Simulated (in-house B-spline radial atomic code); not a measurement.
# Fm⁵⁵⁺: binding energies from hole states

Wanted: ΔSCF binding energies of Fm⁵⁵⁺.

Program: in-house B-spline radial atomic code version 1. Level of theory: Dirac-Hartree-Fock, average of configuration, Fermi nucleus, basis-set limit. These are calculated values, not measurements, unless marked.

## (1) Starting point

- element: fermium (Z = 100)
- charge: +55
- electrons: 45
- configuration: [Kr] 4d9
- Hamiltonian: Dirac-Coulomb
- nucleus: Fermi, rms radius 5.885 fm

Outer shells as boxes (Hund's rule):

[Kr] 4d9
```
[Kr] core
4d [↑↓][↑↓][↑↓][↑↓][↑ ]
```

The boxes draw the filling by Hund's rule, which heavy ions in jj coupling don't follow; these runs average over all states of the configuration.

The run's settings:

```ini
Z = 100
electrons = 45.0
configuration = [Kr] 4d9
hamiltonian = dirac
method = hf
spin_polarised = False
nucleus = fermi
rms_radius = 5.885171946257791
mass_number = 257
atomic_mass = 257.095105419
speed_of_light = 137.035999084
```

The reference is known from an earlier run: -32650.434034 hartree in all. Up to eight levels, counted from the top:

| orbital | occupation | energy (eV) | <r> (bohr) |
| --- | --- | --- | --- |
| 3p3/2 | 4 | -8276.56 | 0.1392 |
| 3d3/2 | 4 | -7637.29 | 0.1196 |
| 3d5/2 | 6 | -7366.10 | 0.1252 |
| 4s1/2 | 2 | -4523.52 | 0.2632 |
| 4p1/2 | 2 | -4327.49 | 0.2585 |
| 4p3/2 | 4 | -3872.66 | 0.2878 |
| 4d3/2 | 3.6 | -3574.61 | 0.2758 |
| 4d5/2 | 5.4 | -3487.78 | 0.2839 |

## (2) The 3d3/2 hole

In configurations, a minus sign after the shell means j = l − 1/2 and a plus sign j = l + 1/2; the count of electrons follows.

Settings: those of step 1 with these lines changed.

```diff
@@ -1,4 +1,4 @@
 Z = 100
-electrons = 45.0
-configuration = [Kr] 4d9
+electrons = 44.0
+configuration = 1s2 2s2 2p6 3s2 3p6 3d-3 3d+6 4s2 4p6 4d9
 hamiltonian = dirac
```

The program writes no log. Results of the run, from its result record (rounded, main fields):

```text
status: converged
scf [iteration, energy, orbital gradient]:
  - [1, -32209.0026003, 14.9]
  - [2, -32366.9436757, 1.65]
  - [3, -32369.5937643, 0.713]
  - [4, -32370.0809292, 0.308]
  - [5, -32370.1885588, 0.0443]
  - [6, -32370.1907842, 0.000377]
  - [7, -32370.1907843, 9.92e-06]
  - [8, -32370.1907843, 9.97e-08]
energy [hartree]: {"total": -32370.1907843, "kinetic": 42291.2557438, "nuclear": -80576.3250623, "coulomb": 6326.47059811, "exact_exchange": -411.592063892}
breit [hartree]: {"gaunt": 55.25816, "retardation": -5.676409, "frequency_dependence": -1.517327}
qed [hartree]: {"self_energy": 49.21944, "uehling": -14.07686, "wichmann_kroll": 0.817626}
recoil [hartree]: 0.03942477
total_with_corrections [hartree]: -32286.1267296
orbitals [hartree, bohr; first row names the columns]:
  - ["name", "occ", "eps", "<r>"]
  - ["1s1/2", 2.0, -5370.655, 0.012005]
  - ["2s1/2", 2.0, -1135.7668, 0.049434]
  - ["2p1/2", 2.0, -1101.381, 0.039534]
  - ["2p3/2", 4.0, -886.40126, 0.050862]
  - ["3s1/2", 2.0, -377.86077, 0.1279]
  - ["3p1/2", 2.0, -362.1962, 0.11949]
  - ["3p3/2", 4.0, -310.10085, 0.13864]
  - ["3d3/2", 3.0, -287.13311, 0.11964]
  - ["3d5/2", 6.0, -277.13593, 0.12445]
  - ["4s1/2", 2.0, -170.16519, 0.26133]
  - ["4p1/2", 2.0, -163.00099, 0.25649]
  - ["4p3/2", 4.0, -146.00572, 0.28537]
  - ["4d3/2", 3.6, -135.13186, 0.27245]
  - ["4d5/2", 5.4, -131.95178, 0.28082]
sum_r [bohr^k]: {"-1": 806.0587, "1": 7.234713, "2": 1.809999}
energy_minus_base [hartree]: 280.243249
energy_minus_base_with_corrections [hartree]: 279.784762
```

Run time: 0.48 s. Hardware: 1 thread, shared host.

energy_minus_base is the energy less that of the reference run.

## (3) The 3d5/2 hole

Settings: those of step 2 with these lines changed.

```diff
@@ -2,3 +2,3 @@
 electrons = 44.0
-configuration = 1s2 2s2 2p6 3s2 3p6 3d-3 3d+6 4s2 4p6 4d9
+configuration = 1s2 2s2 2p6 3s2 3p6 3d-4 3d+5 4s2 4p6 4d9
 hamiltonian = dirac
```

Main fields:

```text
status: converged
scf [iteration, energy, orbital gradient]:
  - [1, -32220.4233095, 14.5]
  - [2, -32376.8704505, 1.64]
  - [3, -32379.5245517, 0.706]
  - [4, -32380.011521, 0.305]
  - [5, -32380.1184308, 0.0446]
  - [6, -32380.1207275, 0.000339]
  - [7, -32380.1207276, 1.15e-05]
  - [8, -32380.1207276, 1.43e-07]
energy [hartree]: {"total": -32380.1207277, "kinetic": 42321.7041852, "nuclear": -80623.090731, "coulomb": 6333.25165039, "exact_exchange": -411.985832252}
breit [hartree]: {"gaunt": 55.40734, "retardation": -5.678262, "frequency_dependence": -1.510275}
qed [hartree]: {"self_energy": 49.19512, "uehling": -14.07612, "wichmann_kroll": 0.8175862}
recoil [hartree]: 0.03939943
total_with_corrections [hartree]: -32295.9259404
orbitals [hartree, bohr; first row names the columns]:
  - ["name", "occ", "eps", "<r>"]
  - ["1s1/2", 2.0, -5370.1788, 0.012005]
  - ["2s1/2", 2.0, -1135.3988, 0.049438]
  - ["2p1/2", 2.0, -1101.2247, 0.039551]
  - ["2p3/2", 4.0, -885.86044, 0.050859]
  - ["3s1/2", 2.0, -377.74016, 0.12792]
  - ["3p1/2", 2.0, -362.57229, 0.11949]
  - ["3p3/2", 4.0, -309.79113, 0.13871]
  - ["3d3/2", 4.0, -287.09981, 0.119]
  - ["3d5/2", 5.0, -276.92219, 0.12553]
  - ["4s1/2", 2.0, -170.13651, 0.26138]
  - ["4p1/2", 2.0, -163.01184, 0.25649]
  - ["4p3/2", 4.0, -145.96223, 0.28544]
  - ["4d3/2", 3.6, -135.19465, 0.27295]
  - ["4d5/2", 5.4, -131.88193, 0.28002]
sum_r [bohr^k]: {"-1": 806.5263, "1": 7.230966, "2": 1.809421}
energy_minus_base [hartree]: 270.313306
energy_minus_base_with_corrections [hartree]: 269.985551
```

Wall time 0.48 s (1 thread, shared host).

## (4) The 4s hole

Settings: those of step 3 with these lines changed.

```diff
@@ -2,3 +2,3 @@
 electrons = 44.0
-configuration = 1s2 2s2 2p6 3s2 3p6 3d-4 3d+5 4s2 4p6 4d9
+configuration = 1s2 2s2 2p6 3s2 3p6 3d10 4s1 4p6 4d9
 hamiltonian = dirac
```

Main fields:

```text
status: converged
scf [iteration, energy, orbital gradient]:
  - [1, -32325.2572, 14.6]
  - [2, -32480.7423194, 1.7]
  - [3, -32483.6264811, 0.724]
  - [4, -32484.1485957, 0.307]
  - [5, -32484.2614407, 0.0473]
  - [6, -32484.2640207, 0.000454]
  - [7, -32484.2640209, 7.51e-06]
  - [8, -32484.2640209, 1.01e-07]
energy [hartree]: {"total": -32484.2640209, "kinetic": 42355.178778, "nuclear": -80845.2122249, "coulomb": 6422.04606886, "exact_exchange": -416.276642868}
breit [hartree]: {"gaunt": 55.55443, "retardation": -5.7017, "frequency_dependence": -1.517467}
qed [hartree]: {"self_energy": 48.9439, "uehling": -13.99774, "wichmann_kroll": 0.8133377}
recoil [hartree]: 0.03924741
total_with_corrections [hartree]: -32400.1300226
orbitals [hartree, bohr; first row names the columns]:
  - ["name", "occ", "eps", "<r>"]
  - ["1s1/2", 2.0, -5367.0366, 0.012005]
  - ["2s1/2", 2.0, -1131.8987, 0.049454]
  - ["2p1/2", 2.0, -1097.7259, 0.039553]
  - ["2p3/2", 4.0, -882.54959, 0.050885]
  - ["3s1/2", 2.0, -375.48873, 0.12832]
  - ["3p1/2", 2.0, -360.15582, 0.11981]
  - ["3p3/2", 4.0, -307.9582, 0.13908]
  - ["3d3/2", 4.0, -284.58144, 0.11948]
  - ["3d5/2", 6.0, -274.58738, 0.12502]
  - ["4s1/2", 1.0, -169.51781, 0.26217]
  - ["4p1/2", 2.0, -161.96043, 0.25757]
  - ["4p3/2", 4.0, -145.10132, 0.28675]
  - ["4d3/2", 3.6, -134.40168, 0.27441]
  - ["4d5/2", 5.4, -131.16885, 0.28237]
sum_r [bohr^k]: {"-1": 808.7458, "1": 7.123147, "2": 1.765751}
energy_minus_base [hartree]: 166.170013
energy_minus_base_with_corrections [hartree]: 165.781469
```

Wall time 0.49 s (1 thread, shared host).

## (5) The 4p1/2 hole

Settings: those of step 4 with these lines changed.

```diff
@@ -2,3 +2,3 @@
 electrons = 44.0
-configuration = 1s2 2s2 2p6 3s2 3p6 3d10 4s1 4p6 4d9
+configuration = 1s2 2s2 2p6 3s2 3p6 3d10 4s2 4p-1 4p+4 4d9
 hamiltonian = dirac
```

Main fields:

```text
status: converged
scf [iteration, energy, orbital gradient]:
  - [1, -32332.1890469, 14.6]
  - [2, -32487.9721729, 1.7]
  - [3, -32490.8400831, 0.724]
  - [4, -32491.35988, 0.308]
  - [5, -32491.4723729, 0.0469]
  - [6, -32491.4749327, 0.00046]
  - [7, -32491.4749329, 5.98e-06]
  - [8, -32491.4749329, 9.23e-08]
energy [hartree]: {"total": -32491.4749329, "kinetic": 42365.8022387, "nuclear": -80859.1142443, "coulomb": 6418.66622948, "exact_exchange": -416.829156696}
breit [hartree]: {"gaunt": 55.42196, "retardation": -5.691276, "frequency_dependence": -1.523107}
qed [hartree]: {"self_energy": 49.1412, "uehling": -14.05466, "wichmann_kroll": 0.8161472}
recoil [hartree]: 0.0395807
total_with_corrections [hartree]: -32407.3250854
orbitals [hartree, bohr; first row names the columns]:
  - ["name", "occ", "eps", "<r>"]
  - ["1s1/2", 2.0, -5367.3938, 0.012004]
  - ["2s1/2", 2.0, -1132.1236, 0.049446]
  - ["2p1/2", 2.0, -1097.7816, 0.039558]
  - ["2p3/2", 4.0, -882.70945, 0.050882]
  - ["3s1/2", 2.0, -375.67304, 0.12819]
  - ["3p1/2", 2.0, -360.09713, 0.11993]
  - ["3p3/2", 4.0, -308.05063, 0.13908]
  - ["3d3/2", 4.0, -284.62018, 0.11946]
  - ["3d5/2", 6.0, -274.6651, 0.12501]
  - ["4s1/2", 2.0, -169.16397, 0.26235]
  - ["4p1/2", 1.0, -162.36822, 0.25736]
  - ["4p3/2", 4.0, -145.31668, 0.28655]
  - ["4d3/2", 3.6, -134.23063, 0.27451]
  - ["4d5/2", 5.4, -131.25828, 0.28227]
sum_r [bohr^k]: {"-1": 808.8862, "1": 7.126726, "2": 1.767253}
energy_minus_base [hartree]: 158.959101
energy_minus_base_with_corrections [hartree]: 158.586406
```

It took 0.49 s on 1 thread, shared host.

## (6) The 4p3/2 hole

Settings: those of step 5 with these lines changed.

```diff
@@ -2,3 +2,3 @@
 electrons = 44.0
-configuration = 1s2 2s2 2p6 3s2 3p6 3d10 4s2 4p-1 4p+4 4d9
+configuration = 1s2 2s2 2p6 3s2 3p6 3d10 4s2 4p-2 4p+3 4d9
 hamiltonian = dirac
```

Main fields:

```text
status: converged
scf [iteration, energy, orbital gradient]:
  - [1, -32349.5732189, 14.6]
  - [2, -32504.6394044, 1.7]
  - [3, -32507.5328789, 0.723]
  - [4, -32508.0564064, 0.306]
  - [5, -32508.1693287, 0.0475]
  - [6, -32508.1719412, 0.000501]
  - [7, -32508.1719413, 6.89e-06]
  - [8, -32508.1719413, 7.68e-08]
energy [hartree]: {"total": -32508.1719413, "kinetic": 42432.841123, "nuclear": -80955.3348262, "coulomb": 6431.86809141, "exact_exchange": -417.546329589}
breit [hartree]: {"gaunt": 55.57247, "retardation": -5.691718, "frequency_dependence": -1.48984}
qed [hartree]: {"self_energy": 49.15152, "uehling": -14.07053, "wichmann_kroll": 0.8172227}
recoil [hartree]: 0.03935209
total_with_corrections [hartree]: -32423.8434632
orbitals [hartree, bohr; first row names the columns]:
  - ["name", "occ", "eps", "<r>"]
  - ["1s1/2", 2.0, -5366.6791, 0.012005]
  - ["2s1/2", 2.0, -1131.7006, 0.049449]
  - ["2p1/2", 2.0, -1097.4717, 0.039553]
  - ["2p3/2", 4.0, -882.2518, 0.05089]
  - ["3s1/2", 2.0, -375.34192, 0.12823]
  - ["3p1/2", 2.0, -359.93025, 0.11982]
  - ["3p3/2", 4.0, -307.67862, 0.13927]
  - ["3d3/2", 4.0, -284.33869, 0.1195]
  - ["3d5/2", 6.0, -274.3299, 0.12505]
  - ["4s1/2", 2.0, -169.01972, 0.26236]
  - ["4p1/2", 2.0, -162.03004, 0.25763]
  - ["4p3/2", 3.0, -145.22281, 0.28655]
  - ["4d3/2", 3.6, -134.31686, 0.27454]
  - ["4d5/2", 5.4, -130.97015, 0.28251]
sum_r [bohr^k]: {"-1": 809.8487, "1": 7.100588, "2": 1.751265}
energy_minus_base [hartree]: 142.262092
energy_minus_base_with_corrections [hartree]: 142.068028
```

Wall time 0.49 s (1 thread, shared host).

## (7) The 4d hole

Settings: those of step 6 with these lines changed.

```diff
@@ -2,3 +2,3 @@
 electrons = 44.0
-configuration = 1s2 2s2 2p6 3s2 3p6 3d10 4s2 4p-2 4p+3 4d9
+configuration = 1s2 2s2 2p6 3s2 3p6 3d10 4s2 4p6 4d8
 hamiltonian = dirac
```

Main fields:

```text
status: converged
scf [iteration, energy, orbital gradient]:
  - [1, -32361.412143, 14.4]
  - [2, -32517.5678581, 1.7]
  - [3, -32520.4125725, 0.724]
  - [4, -32520.9300348, 0.308]
  - [5, -32521.0424392, 0.0468]
  - [6, -32521.0449633, 0.000392]
  - [7, -32521.0449635, 8.11e-06]
  - [8, -32521.0449635, 1.01e-07]
energy [hartree]: {"total": -32521.0449635, "kinetic": 42451.331723, "nuclear": -80983.1439234, "coulomb": 6429.62670286, "exact_exchange": -418.859465956}
breit [hartree]: {"gaunt": 55.66506, "retardation": -5.710328, "frequency_dependence": -1.513003}
qed [hartree]: {"self_energy": 49.18612, "uehling": -14.07065, "wichmann_kroll": 0.8172684}
recoil [hartree]: 0.03942012
total_with_corrections [hartree]: -32436.6310744
orbitals [hartree, bohr; first row names the columns]:
  - ["name", "occ", "eps", "<r>"]
  - ["1s1/2", 2.0, -5366.493, 0.012005]
  - ["2s1/2", 2.0, -1131.7818, 0.049451]
  - ["2p1/2", 2.0, -1097.4755, 0.039556]
  - ["2p3/2", 4.0, -882.36044, 0.050887]
  - ["3s1/2", 2.0, -375.46484, 0.12821]
  - ["3p1/2", 2.0, -360.0192, 0.11981]
  - ["3p3/2", 4.0, -307.82746, 0.1391]
  - ["3d3/2", 4.0, -284.41652, 0.11949]
  - ["3d5/2", 6.0, -274.42394, 0.12503]
  - ["4s1/2", 2.0, -169.24632, 0.26236]
  - ["4p1/2", 2.0, -162.02761, 0.25762]
  - ["4p3/2", 4.0, -145.17602, 0.28667]
  - ["4d3/2", 3.2, -134.38414, 0.27449]
  - ["4d5/2", 4.8, -131.15972, 0.28242]
sum_r [bohr^k]: {"-1": 810.1268, "1": 7.106783, "2": 1.754412}
energy_minus_base [hartree]: 129.38907
energy_minus_base_with_corrections [hartree]: 129.280417
```

It took 0.5 s on 1 thread, shared host.

Radial density 4πr²n(r) and radial functions P(r) = rR(r):

| r (bohr) | 4πr²n | 4p3/2 | 4d5/2 |
| --- | --- | --- | --- |
| 0.00102 | 37.31 | 0.0098 | 0.0001 |
| 0.00147 | 56.58 | 0.0189 | 0.0002 |
| 0.00211 | 81.92 | 0.0358 | 0.0005 |
| 0.00303 | 112.1 | 0.0670 | 0.0013 |
| 0.00436 | 141.8 | 0.1232 | 0.0036 |
| 0.00627 | 161.0 | 0.2192 | 0.0098 |
| 0.00900 | 160.7 | 0.3714 | 0.0258 |
| 0.0129 | 146.0 | 0.5868 | 0.0648 |
| 0.0186 | 144.3 | 0.8382 | 0.1563 |
| 0.0267 | 175.4 | 0.9955 | 0.3445 |
| 0.0384 | 197.2 | 0.8202 | 0.6784 |
| 0.0552 | 168.1 | 0.0849 | 1.1192 |
| 0.0793 | 168.3 | -0.9826 | 1.3845 |
| 0.114 | 179.5 | -1.3328 | 0.9155 |
| 0.164 | 97.31 | 0.0221 | -0.5497 |
| 0.235 | 84.00 | 1.9009 | -1.9777 |
| 0.338 | 55.31 | 1.9618 | -1.8722 |
| 0.486 | 6.592 | 0.6960 | -0.7119 |
| 0.698 | 0.08400 | 0.0738 | -0.0894 |
| 1.00 | 5.380e-05 | 0.0016 | -0.0025 |

Clear maxima of the radial density (full grid of the record): 0.0075, 0.038, 0.095, 0.23 bohr.

## (8) Results

| hole | ΔSCF (eV) | with Breit, QED, recoil (eV) | −ε of the parent (eV) | −ε less ΔSCF (eV) |
| --- | --- | --- | --- | --- |
| 3d3/2 | 7625.81 | 7613.33 | 7637.29 | 11.48 |
| 3d5/2 | 7355.60 | 7346.68 | 7366.10 | 10.50 |
| 4s | 4521.72 | 4511.14 | 4523.52 | 1.81 |
| 4p1/2 | 4325.50 | 4315.36 | 4327.49 | 1.99 |
| 4p3/2 | 3871.15 | 3865.87 | 3872.66 | 1.51 |
| 4d | 3520.86 | 3517.90 | - | - |

Koopmans' values overshoot, as they freeze the orbitals; relaxation lowers the cost by 11.5 eV for 3d3/2 and 1.51 eV for 4p3/2. The spin-orbit splitting of the 3d hole is 266.65 eV with those corrections. Two partly filled shells share a symmetry and can mix in the average, which may lower the energy, in these hole states: 3d3/2; 3d5/2. A dash stands where an open shell is averaged over j, so that no single parent level belongs to the hole. Values are for the free ion, measured from the vacuum level.
